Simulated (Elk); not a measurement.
# GaGe (F-43m) in Elk: reference runs, part 2 of 2

Elk 11.2.3 (patched build).

## 3. Single point, PBEsol (atoms moved at random, drawn with an rms of 0.05 Å)

Input file elk.in:

```
tasks
  0

xctype
  22

rgkmax
  10.0

gmaxvr
  20.0

lmaxapw
  10

lmaxo
  10

nrmtscf
  1.5

nxlo
  2

lorbcnd
  .true.

nempty
  8

epspot
  1e-06

epsengy
  1e-05

maxscl
  120

stype
  3

swidth
  0.001837466

tforce
  .true.

sppath
  './'

avec
  0.00000000000 5.47613151189 5.47613151189
  5.47613151189 0.00000000000 5.47613151189
  5.47613151189 5.47613151189 0.00000000000

atoms
  2
  'Ge.in'
  1
  -0.0072340000 -0.0102740000 0.0253490000   0.000 0.000 0.000
  'Ga.in'
  1
  0.2399690000 0.2466220000 0.2642740000   0.000 0.000 0.000

ngridk
  8 8 8
```

Input file Ge.in:

```
 'Ge'                                       : spsymb
 'germanium'                                : spname
  -32.0000                                  : spzn
   132414.6196                              : spmass
  0.353553E-06    2.2000    46.1060    500    : rminsp, rmt, rmaxsp, nrmt
  12                                        : nstsp
   1   0   1   2.00000  T                   : nsp, lsp, ksp, occsp, spcore
   2   0   1   2.00000  T
   2   1   1   2.00000  T
   2   1   2   4.00000  T
   3   0   1   2.00000  T
   3   1   1   2.00000  T
   3   1   2   4.00000  T
   3   2   2   4.00000  F
   3   2   3   6.00000  F
   4   0   1   2.00000  F
   4   1   1   1.00000  F
   4   1   2   1.00000  F
   1                                        : apword
    0.1500   0  F                           : apwe0, apwdm, apwve
   0                                        : nlx
   5                                        : nlorb
   0   2                                    : lorbl, lorbord
    0.1500   0  F                           : lorbe0, lorbdm, lorbve
    0.1500   1  F
   1   2                                    : lorbl, lorbord
    0.1500   0  F                           : lorbe0, lorbdm, lorbve
    0.1500   1  F
   2   2                                    : lorbl, lorbord
    0.1500   0  F                           : lorbe0, lorbdm, lorbve
    0.1500   1  F
   2   2                                    : lorbl, lorbord
    0.1500   0  F                           : lorbe0, lorbdm, lorbve
   -1.0759   0  T
   0   2                                    : lorbl, lorbord
    0.1500   0  F                           : lorbe0, lorbdm, lorbve
   -0.4380   0  T
```

Input file Ga.in:

```
 'Ga'                                       : spsymb
 'gallium'                                  : spname
  -31.0000                                  : spzn
   127097.2539                              : spmass
  0.359211E-06    2.2000    55.5610    500    : rminsp, rmt, rmaxsp, nrmt
  11                                        : nstsp
   1   0   1   2.00000  T                   : nsp, lsp, ksp, occsp, spcore
   2   0   1   2.00000  T
   2   1   1   2.00000  T
   2   1   2   4.00000  T
   3   0   1   2.00000  T
   3   1   1   2.00000  T
   3   1   2   4.00000  T
   3   2   2   4.00000  F
   3   2   3   6.00000  F
   4   0   1   2.00000  F
   4   1   1   1.00000  F
   1                                        : apword
    0.1500   0  F                           : apwe0, apwdm, apwve
   0                                        : nlx
   4                                        : nlorb
   0   2                                    : lorbl, lorbord
    0.1500   0  F                           : lorbe0, lorbdm, lorbve
    0.1500   1  F
   1   2                                    : lorbl, lorbord
    0.1500   0  F                           : lorbe0, lorbdm, lorbve
    0.1500   1  F
   2   2                                    : lorbl, lorbord
    0.1500   0  F                           : lorbe0, lorbdm, lorbve
    0.1500   1  F
   2   2                                    : lorbl, lorbord
    0.1500   0  F                           : lorbe0, lorbdm, lorbve
   -0.7036   0  T
```

Potentials or basis: APW+lo converged.

Run with:

```
OMP_NUM_THREADS=2 elk
```

INFO.OUT:

```text
┌─────────────────────────┐
│ Elk code version 11.2.3 │
└─────────────────────────┘

All units are atomic (Hartree, Bohr, etc.)

┌─────────────────────────────────────────────────┐
│ Ground-state run starting from atomic densities │
└─────────────────────────────────────────────────┘

Lattice vectors :
   0.000000000       5.476131512       5.476131512
   5.476131512       0.000000000       5.476131512
   5.476131512       5.476131512       0.000000000

Reciprocal lattice vectors :
 -0.5736883139      0.5736883139      0.5736883139
  0.5736883139     -0.5736883139      0.5736883139
  0.5736883139      0.5736883139     -0.5736883139

Unit cell volume      :    328.4366425
Brillouin zone volume :   0.7552452478

Muffin-tin inner radius fraction :   0.1000000000E-01

Nuclei treated as point charges

Species : 1 (Ge)
 parameters loaded from : Ge.in
 name : germanium
 nuclear charge    :   -32.00000000
 electronic charge :    32.00000000
 atomic mass :    132414.6196
 muffin-tin radius :    2.200000000
 number of radial points in muffin-tin :    749
 inner part over the whole radius :   0.9921419930E-02
 number on inner part of muffin-tin    :    534
 approximate nuclear radius :   0.7637961215E-04
 number of mesh points to nuclear radius :    270
 atomic positions (lattice), magnetic fields (Cartesian) :
  1 :   0.00000000  0.00000000  0.00000000    0.00000000  0.00000000  0.00000000

Species : 2 (Ga)
 parameters loaded from : Ga.in
 name : gallium
 nuclear charge    :   -31.00000000
 electronic charge :    31.00000000
 atomic mass :    127097.2539
 muffin-tin radius :    2.200000000
 number of radial points in muffin-tin :    749
 inner part over the whole radius :   0.9966799284E-02
 number on inner part of muffin-tin    :    534
 approximate nuclear radius :   0.7562051033E-04
 number of mesh points to nuclear radius :    269
 atomic positions (lattice), magnetic fields (Cartesian) :
  1 :   0.24720300  0.25689600  0.23892500    0.00000000  0.00000000  0.00000000

Total number of atoms per unit cell :    2
[... 143 lines left out ...]
 muffin-tins (core leakage)
  species : 1 (Ge)
   atom 1                    :    30.05211094     (  0.1069240722E-02)
  species : 2 (Ga)
   atom 1                    :    29.22389542     (  0.2242241379E-02)
 total in muffin-tins        :    59.27600636
 total calculated charge     :    62.99668979
 total charge                :    63.00000000
 error                       :   0.3310211907E-02

RMS change in Kohn-Sham potential (target) :   0.9207156202E-01 (  0.1000000000E-05)
Absolute change in total energy (target)   :   0.6051479446E-01 (  0.1000000000E-04)

[... 12 loops left out; their totals and residuals stand in TOTENERGY.OUT and RMSDVS.OUT ...]

┌──────────────────┐
│ Loop number : 15 │
└──────────────────┘

Energies :
 Fermi                       :     0.13331144569824
 sum of occupied eigenvalues :     -2325.5970261990
 electron kinetic            :      4122.5146382980
 core electron kinetic       :      3830.8922181003
 Coulomb                     :     -8010.3776622416
 Coulomb potential           :     -6248.2825997289
 nuclear-nuclear             :     -488.07577388833
 electron-nuclear            :     -8805.6418597949
 Madelung                    :     -4886.2363623772
 xc potential                :     -199.82906476807
 exchange                    :     -148.86746784789
 correlation                 :     -3.4897165079276
 electron entropic           :    -0.29884314832461E-03
 total energy                :     -4040.2205071426
[... 9 lines left out ...]
Charges :
 core                        :    36.00000000
 valence                     :    27.00000000
 interstitial                :    3.716488032
 muffin-tins (core leakage)
  species : 1 (Ge)
   atom 1                    :    30.02284722     (  0.1041976160E-02)
  species : 2 (Ga)
   atom 1                    :    29.26066475     (  0.2152070349E-02)
 total in muffin-tins        :    59.28351197
 total calculated charge     :    62.99680697
 total charge                :    63.00000000
 error                       :   0.3193032427E-02

RMS change in Kohn-Sham potential (target) :   0.7526552270E-08 (  0.1000000000E-05)
Absolute change in total energy (target)   :   0.7231210020E-05 (  0.1000000000E-04)

Convergence targets achieved

┌──────────────────┐
│ Loop number : 16 │
└──────────────────┘

Energies :
 Fermi                       :     0.13331145129452
 sum of occupied eigenvalues :     -2325.5970260031
 electron kinetic            :      4122.5146383101
 core electron kinetic       :      3830.8922181220
 Coulomb                     :     -8010.3776622826
 Coulomb potential           :     -6248.2825997826
 nuclear-nuclear             :     -488.07577388833
 electron-nuclear            :     -8805.6418598043
 Madelung                    :     -4886.2363623913
 xc potential                :     -199.82906453062
 exchange                    :     -148.86746784773
 correlation                 :     -3.4897165081209
 electron entropic           :    -0.29884314832473E-03
 total energy                :     -4040.2205071716
[... 9 lines left out ...]
Charges :
 core                        :    36.00000000
 valence                     :    27.00000000
 interstitial                :    3.716488035
 muffin-tins (core leakage)
  species : 1 (Ge)
   atom 1                    :    30.02284722     (  0.1041976161E-02)
  species : 2 (Ga)
   atom 1                    :    29.26066475     (  0.2152070352E-02)
 total in muffin-tins        :    59.28351196
 total calculated charge     :    62.99680697
 total charge                :    63.00000000
 error                       :   0.3193032430E-02

┌──────────────────────────────┐
│ Self-consistent loop stopped │
└──────────────────────────────┘

Warning : core states of species 1 leak from the muffin-tin :   0.1041976161E-02

Warning : core states of species 2 leak from the muffin-tin :   0.2152070352E-02

Wrote STATE.OUT

Warning : forces can be off the total's slope at a low rgkmax or by a GGA

Forces :
 species :    1 (Ge)
  atom :    1
   Hellmann-Feynman          :    -0.00041465    0.00513793   -0.00113341
   IBS                       :    -0.00053356   -0.00882934    0.00205495
   total force               :    -0.00094821   -0.00369141    0.00092154
   total magnitude           :     0.00392108
 species :    2 (Ga)
  atom :    1
   Hellmann-Feynman          :    -0.00220866   -0.01431602    0.00359823
   IBS                       :     0.00315687    0.01800743   -0.00451977
   total force               :     0.00094821    0.00369141   -0.00092154
   total magnitude           :     0.00392108
```

EQATOMS.OUT:

```text
Species :    1 (Ge)
 atom    1 is equivalent to atom(s)
   1

Species :    2 (Ga)
 atom    1 is equivalent to atom(s)
   1
```

Hardware: 2 threads of Arm Neoverse V1, shared host.

What came out:

```
Free energy                          : -109940.0007 eV
Largest force                        : 0.202 eV/Å
Band gap on the k mesh               : none (metal or under the smearing width)
Density of states at the Fermi level : 1.00 states/eV per cell
```

Forces on the atoms (eV/Å):
```
Ge  -0.049 -0.190  0.047
Ga   0.049  0.190 -0.047
```

Levels at points of the mesh, in eV from the Fermi level:
| k point | band 11 | band 12 | band 13 | band 14 | band 15 | band 16 | band 17 | band 18 |
| --- | --- | --- | --- | --- | --- | --- | --- | --- |
| (0.00, 0.00, 0.00) | -10.54 | 1.57 | 1.68 | 1.85 | 2.04 | 4.24 | 4.37 | 4.46 |
| (0.50, 0.00, 0.00) | -8.59 | -5.35 | 0.29 | 0.49 | 2.01 | 5.17 | 5.46 | 8.07 |
| (0.00, 0.50, 0.00) | -8.54 | -5.46 | 0.32 | 0.48 | 2.07 | 5.22 | 5.47 | 8.10 |
| (0.50, 0.50, 0.00) | -7.51 | -5.81 | -1.26 | -1.23 | 2.26 | 2.38 | 10.98 | 11.03 |
| (0.00, 0.00, 0.50) | -8.62 | -5.26 | 0.33 | 0.44 | 1.96 | 5.21 | 5.37 | 8.04 |
| (0.50, 0.00, 0.50) | -7.52 | -5.81 | -1.29 | -1.21 | 2.22 | 2.42 | 10.92 | 11.09 |
| (0.00, 0.50, 0.50) | -7.51 | -5.81 | -1.26 | -1.23 | 2.26 | 2.38 | 10.98 | 11.03 |
| (0.50, 0.50, 0.50) | -8.54 | -5.46 | 0.32 | 0.48 | 2.07 | 5.22 | 5.47 | 8.10 |

